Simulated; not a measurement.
**Te: response to strain**

Te is deformed so: equal xx and yy strain of -2 %. What stress and forces result, by LAPW, PAW and all-electron datasets made for the crystal?

Computed with an electronic-structure code (DFT PBE, scalar-relativistic, unless a step's input says otherwise).

## Step 1: Starting point

It takes space group P3_121 (No. 152, trigonal). Conventional cell: a = 4.458 Å, b = 4.458 Å, c = 5.925 Å, α = 90.00°, β = 90.00°, γ = 120.00°. Te (site symmetry 2) is surrounded by 2 Te at 2.79 Å.

Coordinates:

```
Te
1.0
     4.45800    0.00000    0.00000
    -2.22900    3.86074    0.00000
     0.00000    0.00000    5.92500
Te
3
Direct
  0.74500 0.00000 0.33333
  0.00000 0.74500 0.66667
  0.25500 0.25500 0.00000
```

Atoms are numbered in the order of the input: Te1, Te2, Te3.

## Step 2: After the deformation

Space group P3_121 before, P3_121 after.

## Step 3: LAPW, all electrons

Contents of input.yaml:

```yaml
crystal:
  lattice:
    - [4.3688394695, 0.0, 0.0]
    - [-2.1844197348, 3.7835259657, 0.0]
    - [0.0, 0.0, 5.925]
  atoms:
    - { symbol: Te, position: [0.745, 0.0, 0.3333333333] }
    - { symbol: Te, position: [0.0, 0.745, 0.6666666667] }
    - { symbol: Te, position: [0.255, 0.255, 0.0] }
kpoints:
  mp_grid: { grid: [9, 9, 6] }
  band_path:
    path:
      - [0.0, 0.0, 0.0]
      - [0.5, 0.0, 0.0]
      - [0.3333333333, 0.3333333333, 0.0]
      - [0.0, 0.0, 0.0]
      - [0.0, 0.0, 0.5]
      - [0.5, 0.0, 0.5]
      - [0.3333333333, 0.3333333333, 0.5]
      - [0.0, 0.0, 0.5]
      - [0.5, 0.0, 0.5]
    npoints: 5
scf:
  occupations: { method: fermi_dirac, width: 0.08 }
hamiltonian:
  xc: pbe
  pseudopotentials: { kind: all_electron, lapw: { basis_error: 0.0005 } }
output:
  forces: true
  stress: true
  eigenvalues: true
```

On the command line:

```console
dft run input.yaml --threads 1 --pin off --max-ram 4096MiB --backend cpu --events-out ev --progress --plain --runs-dir out
```

Standard output, cut to the lines that bear on the results:

```text
LAPW: plane waves up to 8.559 Å⁻¹, error target 5.0e-4 eV per atom; small_component_spin mean_spin; Te in spheres of 1.381 Å, 24 of its electrons in bands, Dirac shells []
[...]
Pseudopotentials: kind: all_electron
Pseudopotential: Te, LAPW, valence charge 24, Koelling and Harmon's equation, gaussian nucleus
Functional definition: PBE
[...]
Crystal: 3 atoms, lattice volume = 97.938 Å³
Basis set: ecut = 279.113359102794 eV, 995 PW (Γ), exchange–correlation at level 2
Bands: 44, of which v1, the nominal top of the filled ones, is band 36 counted from 1 (35 counted from 0)
Symmetry: 6 space group operations
Space group: P3121 (ITA 152), of the structure as read, at distance tolerance 4.6e-5 Å
k-points: 62 of 486 (time reversal used)
[...]
SCF iter   1: F=—  HF=-554652.947216 eV  |F-HF|=—  |Δ(HF+E_count)|=         —  Δρ=1.31e-2  dr2=1.27e-1  ethr=1.76e-4  ⟨swp⟩=3.0  Hψ=17985  notcnv=0
[...]
the basis was enlarged: its passes take 774.0 KiB over the memory plan, 1 of 1 planned eigensolver slots
[...]
SCF iter   8: F=-554652.933585 eV  HF=-554652.933585 eV  |F-HF|=5.82e-9  |Δ(HF+E_count)|=   1.49e-7  Δρ=1.64e-6  dr2=3.13e-9  ethr=1.56e-10  ⟨swp⟩=3.0  Hψ=8496  notcnv=0
[...]
NSCF: frozen V_eff on 41 k-points
SCF converged after 8 iterations
Free energy (F): -554652.933585 eV
[...]
E sigma→0 (E₀):  -554652.932506 eV
Entropy (-TS):   -0.002159 eV (-0.720 meV/atom)
Fermi energy:    11.519844 eV
[...]
--- Forces (eV/Å), atoms counted from 1 ---
  atom   1  Te    -0.85995901    -0.00000000    -0.00000000
  atom   2  Te     0.42997950    -0.74474635     0.00000000
  atom   3  Te     0.42997950     0.74474635    -0.00000000
[...]
--- Stress (GPa, compression-positive) ---
        4.586982      -0.000000       0.000000
       -0.000000       4.586982       0.000000
        0.000000       0.000000       6.367078
  P = ⅓ Tr σ = 5.1803 GPa (51.803 kbar)
--- Band table (eV; the first three rows and the last of 62) ---
[...]
```

Run time: 88 s. Hardware: 1 thread of Intel Xeon Platinum 8375C at 2.90GHz (Ice Lake), shared host; peak memory 0.55 GiB.

In short: pressure 5.18 GPa; gap 0.05 eV, direct at H; largest force 0.860 eV/Å.

## Step 4: PAW with frozen cores

Contents of input.yaml:

```yaml
crystal:
  lattice:
    - [4.3688394695, 0.0, 0.0]
    - [-2.1844197348, 3.7835259657, 0.0]
    - [0.0, 0.0, 5.925]
  atoms:
    - { symbol: Te, position: [0.745, 0.0, 0.3333333333] }
    - { symbol: Te, position: [0.0, 0.745, 0.6666666667] }
    - { symbol: Te, position: [0.255, 0.255, 0.0] }
kpoints:
  mp_grid: { grid: [9, 9, 6] }
scf:
  occupations: { method: fermi_dirac, width: 0.08 }
hamiltonian:
  xc: pbe
  pseudopotentials: { kind: paw }
output:
  forces: true
  stress: true
  eigenvalues: true
  efg: { contact_densities: true }
```

On the command line:

```console
dft run input.yaml --threads 1 --pin off --max-ram 4096MiB --backend cpu --events-out ev --progress --plain --runs-dir out
```

Standard output, cut to the lines that bear on the results:

```text
Te: output.efg is read without spin–orbit coupling, which moves field gradients at and beside such atoms by some per cent and up to a factor of two; PAW files take it under magnetization.noncollinear and magnetization.spin_orbit
[...]
Pseudopotentials: kind: paw
Pseudopotential: Te, paw, valence charge 16, recommended cutoff 420 eV (normal)
[... 1 set-up line as earlier in the session ...]
[...]
Crystal: 3 atoms, lattice volume = 97.938 Å³
Basis set: ecut = 420 eV, 1921 PW (Γ), exchange–correlation on 60×60×80 points (8 copies of the dense FFT grid, shifted against one another)
Bands: 29, of which v1, the nominal top of the filled ones, is band 24 counted from 1 (23 counted from 0)
[... 2 set-up lines as earlier in the session ...]
k-points: 62 of 486 (time reversal used)
[...]
  atom   1  Te    -0.86406028    -0.00000000     0.00000000
  atom   2  Te     0.43203014    -0.74829815     0.00000000
  atom   3  Te     0.43203014     0.74829815     0.00000000
[...]
--- Stress (GPa, compression-positive) ---
        4.577074      -0.000000      -0.000000
       -0.000000       4.577074       0.000000
       -0.000000       0.000000       6.366117
  P = ⅓ Tr σ = 5.1734 GPa (51.734 kbar)
--- PAW observables at the nuclei: V_zz in 10²¹ V/m², potentials from the cell's mean, atoms counted from 1 ---
  atom   1  Te V_zz =   -57.436875   η = 0.4047   by run symmetry: allowed
            electrostatic potential = -8647.797291 V   contact ρ = 1468779.422961 e/Å³
  atom   2  Te V_zz =   -57.436875   η = 0.4047   by run symmetry: allowed
            electrostatic potential = -8647.797291 V   contact ρ = 1468779.422955 e/Å³
  atom   3  Te V_zz =   -57.436875   η = 0.4047   by run symmetry: allowed
            electrostatic potential = -8647.797291 V   contact ρ = 1468779.422955 e/Å³
--- Band table (eV; the first three rows and the last of 62) ---
[...]
```

Run time: 13 s. Hardware: 1 thread of Intel Xeon Platinum 8375C at 2.90GHz (Ice Lake), shared host; peak memory 0.45 GiB.

This run gives: pressure 5.17 GPa; largest force 0.864 eV/Å; Vzz Te1 -57.4 (η = 0.40) (10²¹ V/m²).

## Step 5: All-electron PAW on datasets made for the crystal

Changes to input.yaml since step 4:

```diff
@@ -15,3 +15,3 @@
   xc: pbe
-  pseudopotentials: { kind: paw }
+  pseudopotentials: { kind: all_electron, datasets: crystal }
 output:
```

On the command line:

```console
dft run input.yaml --threads 1 --pin off --max-ram 4096MiB --backend cpu --events-out ev --progress --plain --runs-dir out
```

Standard output:

```text
hamiltonian.pseudopotentials.datasets: crystal makes datasets for this crystal and solves the spheres of its atoms anew in each pass: cutoff 140.0 eV, the density's 700.0 eV; for an error of 0.50 meV an atom under PBE, 1.5 meV for the cell; an energy difference from a run of another recipe may be off by several times the error for the cell, under r2SCAN by more, where some 0.1 meV an atom stays at smaller errors; Te in spheres of 1.376 Å, 6 of its electrons in bands, 10 on its site; only band paths and densities of states list, in semicore columns, the levels of the semicore shells that are solved separately: 4d of Te
Te: output.efg is read without spin–orbit coupling, which moves field gradients at and beside such atoms by some per cent and up to a factor of two; PAW files take it under magnetization.noncollinear and magnetization.spin_orbit
Engine: dft
[... 1 set-up line as earlier in the session ...]
Pseudopotential: Te, paw, valence charge 16, recommended cutoff 140 eV (normal), Koelling and Harmon's equation, gaussian nucleus
[... 1 set-up line as earlier in the session ...]
  parameter kappa = 0.804
  parameter beta = 0.06672455060314922
  exchange = pbe_x(kappa = kappa, mu = beta*pi^2/3)
  correlation = pbe_c(beta = beta)
Crystal: 3 atoms, lattice volume = 97.938 Å³
Basis set: ecut = 140 eV, 353 PW (Γ), exchange–correlation on 40×40×54 points (8 copies of the dense FFT grid, shifted against one another)
Bands: 13, of which v1, the nominal top of the filled ones, is band 9 counted from 1 (8 counted from 0)
[... 2 set-up lines as earlier in the session ...]
k-points: 62 of 486 (time reversal used)
Non-local potential: Te, projectors of the file, l = 0: 1, l = 1: 1
PAW form: soft (Blöchl's): semilocal exchange-correlation on the pseudo side does not see the compensation charge
PAW one-centre angular grid: Te, 110 points (default); XC on its mesh's 1857 points in the sphere
Initial density: superposition of atomic densities (neutral atoms: chi_scale 0, normalization atom)
Initial wavefunctions: pseudopotential atomic-orbital guess
Functional: x = pbe(κ = 0.804, μ = 0.2195149727645171), c = pbe(β = 0.06672455060314922)
iter 1 solved again at ethr=1.07e-3 eV; its pass at ethr=1.00e-1 eV (dr2=1.92e-1 eV) is discarded
SCF iter   1: F=—  HF=-554652.945334 eV  |F-HF|=—  |Δ(HF+E_count)|=         —  Δρ=1.63e-2  dr2=1.91e-1  ethr=1.07e-3  ⟨swp⟩=5.5  Hψ=5801  notcnv=0
preconditioner: auto → Resta (q_TF=auto, 2.057 Å⁻¹)  ε∞=4.7  [insulator: Δε(μ)=0.555 eV  Ē_g=8.285 eV  σ=0.080 eV  W_gap=0.55  n_scr=20 (ndim 8)  ℏωp=15.9 eV  f_vac=0.000  D(μ)=0.08/eV (n_scr^D=0)  ε∞_Penn≈4.7]
SCF iter   2: F=—  HF=-554652.933181 eV  |F-HF|=—  |Δ(HF+E_count)|=   1.22e-2  Δρ=8.93e-3  dr2=5.72e-2  ethr=1.06e-3  ⟨swp⟩=2.1  Hψ=1476  notcnv=0  defer=3
iter 3 solved again at ethr=6.67e-6 eV; its pass at ethr=3.18e-4 eV (dr2=1.20e-3 eV) is discarded
SCF iter   3: F=—  HF=-554652.933674 eV  |F-HF|=—  |Δ(HF+E_count)|=   4.93e-4  Δρ=1.24e-3  dr2=1.16e-3  ethr=6.67e-6  ⟨swp⟩=2.4  Hψ=3860  notcnv=0  defer=2
SCF iter   4: F=—  HF=-554652.933899 eV  |F-HF|=—  |Δ(HF+E_count)|=   2.25e-4  Δρ=4.60e-4  dr2=1.92e-4  ethr=6.43e-6  ⟨swp⟩=2.0  Hψ=1388  notcnv=0  defer=1
SCF iter   5: F=—  HF=-554652.934034 eV  |F-HF|=—  |Δ(HF+E_count)|=   1.35e-4  Δρ=2.12e-4  dr2=4.16e-5  ethr=1.06e-6  ⟨swp⟩=2.7  Hψ=1441  notcnv=0  defer=1
SCF iter   6: F=—  HF=-554652.934027 eV  |F-HF|=—  |Δ(HF+E_count)|=   6.56e-6  Δρ=2.98e-5  dr2=1.26e-6  ethr=2.31e-7  ⟨swp⟩=2.3  Hψ=1409  notcnv=0  defer=1
SCF iter   7: F=—  HF=-554652.934030 eV  |F-HF|=—  |Δ(HF+E_count)|=   2.33e-6  Δρ=7.17e-6  dr2=9.22e-8  ethr=6.98e-9  ⟨swp⟩=3.3  Hψ=1840  notcnv=0  defer=1
SCF iter   8: F=-554652.934036 eV  HF=-554652.934036 eV  |F-HF|=6.19e-8  |Δ(HF+E_count)|=   6.45e-6  Δρ=1.29e-5  dr2=4.18e-8  ethr=5.12e-10  ⟨swp⟩=3.0  Hψ=1964  notcnv=0  defer=1
SCF 1 converged in 8 iterations: F = -554652.934027 eV  dr2 = 4.18e-8
  Residual-converged pass: ⟨swp⟩=3.3  Hψ=1706  notcnv=0  max |occ|·‖R‖ = 6.4e-6 eV (tolerance 6.5e-6 eV)  dr2=4.14e-8  dr2_onsite=5.51e-9  max |Δocc| = 3.5e-8
SCF converged after 8 iterations
Free energy (F): -554652.934027 eV
Harris-Foulkes:  -554652.934027 eV  (|F-HF|=6.19e-8)
Internal energy: -554652.931868 eV  (E = F + TS)
E sigma→0 (E₀):  -554652.932948 eV
Entropy (-TS):   -0.002159 eV (-0.720 meV/atom)
Past the cutoff: the bands carry plane waves up to 1.75 times it, of which those up to 1.5 times it add -0.000284 eV an atom, each by itself; the spheres take 0.000152 eV an atom off the energy for waves past 1.75 times it
By the cutoff:   a pressure is off by up to 0.005 GPa (1.2 times the spheres' own share and the shells' term, over an atom's volume, and 0.004 GPa: a bound that held against runs at twice the plane waves)
Past the cutoffs: a stress includes 0.0009 GPa for waves and charges beyond them, in addition to the slope of what the spheres take
In the spheres:  the bands' charges fall short by 6.3e-7 e at most (sound up to 1e-3), those of shells solved beside the bands by 2.6e-7 e (sound up to 5e-4)
Fermi energy:    11.519892 eV
--- Per-component energies (eV) ---
  The terms above E_closure are by the made datasets' own strengths, without shells solved beside the bands.
--- Forces (eV/Å), atoms counted from 1 ---
  atom   1  Te    -0.86051411    -0.00000000     0.00000000
  atom   2  Te     0.43025706    -0.74522708     0.00000000
  atom   3  Te     0.43025706     0.74522708    -0.00000000
  max |Σ_I F_I| component: 1.67e-16 eV/Å
--- Stress (GPa, compression-positive) ---
        4.586065      -0.000000      -0.000000
       -0.000000       4.586065       0.000000
       -0.000000       0.000000       6.367732
  P = ⅓ Tr σ = 5.1800 GPa (51.800 kbar)
  It holds what live shells' own plane waves past their cutoff add
--- PAW observables at the nuclei: V_zz in 10²¹ V/m², potentials from the cell's mean, atoms counted from 1 ---
  atom   1  Te V_zz =   -57.043852   η = 0.4025   by run symmetry: allowed
            electrostatic potential = -8647.769516 V   contact ρ = 1468620.652459 e/Å³
  atom   2  Te V_zz =   -57.043852   η = 0.4025   by run symmetry: allowed
            electrostatic potential = -8647.769516 V   contact ρ = 1468620.652445 e/Å³
  atom   3  Te V_zz =   -57.043852   η = 0.4025   by run symmetry: allowed
            electrostatic potential = -8647.769516 V   contact ρ = 1468620.652445 e/Å³
--- Band table (eV; the first three rows and the last of 62) ---
  k-point 0: bands = ["-2.5948", "0.9323", "0.9323", "8.2612", "8.5607", "8.5607", "9.7456", "9.7456", "10.7950", "12.5446", "12.5446", "13.3217", "16.2667"]
  k-point 1: bands = ["-2.4896", "-0.0762", "2.0003", "8.0034", "8.3274", "8.8574", "9.8157", "9.8207", "10.7425", "12.3605", "12.4374", "13.0755", "16.0019"]
  k-point 2: bands = ["-2.1758", "-0.9526", "2.9604", "7.3374", "8.5048", "8.8826", "9.9354", "10.0522", "10.5850", "12.1245", "12.2465", "12.6135", "15.5342"]
  k-point 61: bands = ["-0.7206", "-0.7206", "1.5090", "5.9245", "6.2410", "6.2410", "10.1077", "11.4149", "11.4149", "11.4653", "13.0438", "13.0438", "17.3076"]
  guard bands above this table: 0 of the run's 13 bands, where the rule asks 2: the bands that hold charge and the lowest empty level above them stay in the table. A level can be missing at the table's top as with no guard band: raise scf.n_extra_bands
```

Wall time 11 s (1 thread of Intel Xeon Platinum 8375C at 2.90GHz (Ice Lake), shared host); peak memory 0.57 GiB.

This run gives: pressure 5.18 GPa; largest force 0.861 eV/Å; Vzz Te1 -57.0 (η = 0.40) (10²¹ V/m²).

## Step 6: Stress and forces compared

Stress (GPa, compression positive):

```
          method    xx    yy    zz    yz    xz    xy
            LAPW  4.59  4.59  6.37  0.00  0.00  0.00
             PAW  4.58  4.58  6.37  0.00  0.00  0.00
crystal datasets  4.59  4.59  6.37  0.00  0.00  0.00
```

Forces (eV/Å):

```
atom  LAPW x  LAPW y  LAPW z   PAW x   PAW y  PAW z  crystal datasets x  crystal datasets y  crystal datasets z
 Te1  -0.860   0.000   0.000  -0.864   0.000  0.000              -0.861               0.000               0.000
 Te2   0.430  -0.745   0.000   0.432  -0.748  0.000               0.430              -0.745               0.000
 Te3   0.430   0.745   0.000   0.432   0.748  0.000               0.430               0.745               0.000
```

```
          method  pressure (GPa)  gap on the k mesh (eV)  largest force (eV/Å)  Vzz Te1 (10²¹ V/m²)  SCF cycles, all passes
            LAPW            5.18                    0.05                 0.860                    –                       8
             PAW            5.17                       –                 0.864               -57.44                       7
crystal datasets            5.18                       –                 0.861               -57.04                       8
```

## Step 7: Outcome

| quantity | value |
| --- | --- |
| pressure | LAPW 5.18, PAW 5.17, crystal datasets 5.18 GPa |
| largest shear or deviatoric stress (LAPW) | 1.19 GPa |

In words: The largest part of the stress beyond the pressure is 1.19 GPa in size, in the zz component; the atoms are carried along and not relaxed. No run of the undeformed cell stands beside it, so the pressure holds what the given cell had before the change. PAW: stress within 0.01 GPa of LAPW, forces within 4 meV/Å. Crystal datasets: stress within 0.01 GPa of LAPW, forces within 1 meV/Å. Spin-orbit coupling is left out, though the cell holds Te; in elements this heavy it can shift bands and gaps by tenths of an eV.
